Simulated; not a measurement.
# Cu3O2: density of states with PBEsol

Crystal: Cu3O2.

```
CELL_PARAMETERS angstrom
-2.02298 2.02298 3.67362
2.02298 -2.02298 3.67362
2.02298 2.02298 -3.67362
ATOMIC_POSITIONS crystal
Cu 0.00000 0.00000 0.00000
Cu 0.75000 0.25000 0.50000
Cu 0.25000 0.75000 0.50000
O 0.50000 0.00000 0.50000
O 0.00000 0.50000 0.50000
```

The cell comes from a database or a generator and needn't be the stable form of this composition.

```
Program             : unnamed code
Task                : density of states
Functional          : PBEsol
Potentials or basis : all-electron PAW datasets made for the crystal
Cutoff              : 540 eV (chosen from the basis error)
k mesh              : 9 × 9 × 9
Occupations         : fermi-dirac, width 0.05 eV
Spin                : no spin polarisation
```

```yaml
Pressure: -6.2 GPa
Band_gap_on_the_k_mesh: none (metal or under the smearing width)
```

Stress tensor (GPa, compression positive):
```
-4.81  0.00  0.00
 0.00 -4.81  0.00
 0.00  0.00 -8.93
```

Levels at points of the mesh, in eV from the Fermi level:
```
           k point  band 20  band 21  band 22  band 23  band 24  band 25
(0.00, 0.00, 0.00)    -1.45    -0.77    -0.77     0.40     0.44     5.09
```

States per cell in windows of 1 eV (zero at the Fermi level; states under -8 eV left out):
| from (eV) | total |
| --- | --- |
| -8.0 | 0.98 |
| -7.0 | 2.73 |
| -6.0 | 4.21 |
| -5.0 | 2.06 |
| -4.0 | 5.63 |
| -3.0 | 10.66 |
| -2.0 | 9.14 |
| -1.0 | 5.55 |
| 0.0 | 1.03 |
| 1.0 | 0.73 |
| 2.0 | 1.37 |
| 3.0 | 1.60 |
| 4.0 | 0.55 |
| 5.0 | 1.04 |
| 6.0 | 1.64 |
| 7.0 | 1.13 |

Wall time 72 s on 4 threads of Intel(R) Xeon(R) Processor @ 2.50GHz (Skylake/Cascade Lake), with other jobs on the host, peak memory 1.1 GiB.

Caveat: the program warned that the printed levels may be off, so bands, gaps and densities of states are rough; an odd number of electrons without spin polarisation forces a metal; a magnetic or distorted state may lie lower; the run has no spin polarisation; semilocal functionals often make such compounds metallic where correlation or magnetic order opens a gap, which also shifts bond lengths. With open d or f shells a metallic result of PBEsol can be an artefact of self-interaction; +U or a hybrid may open a gap.
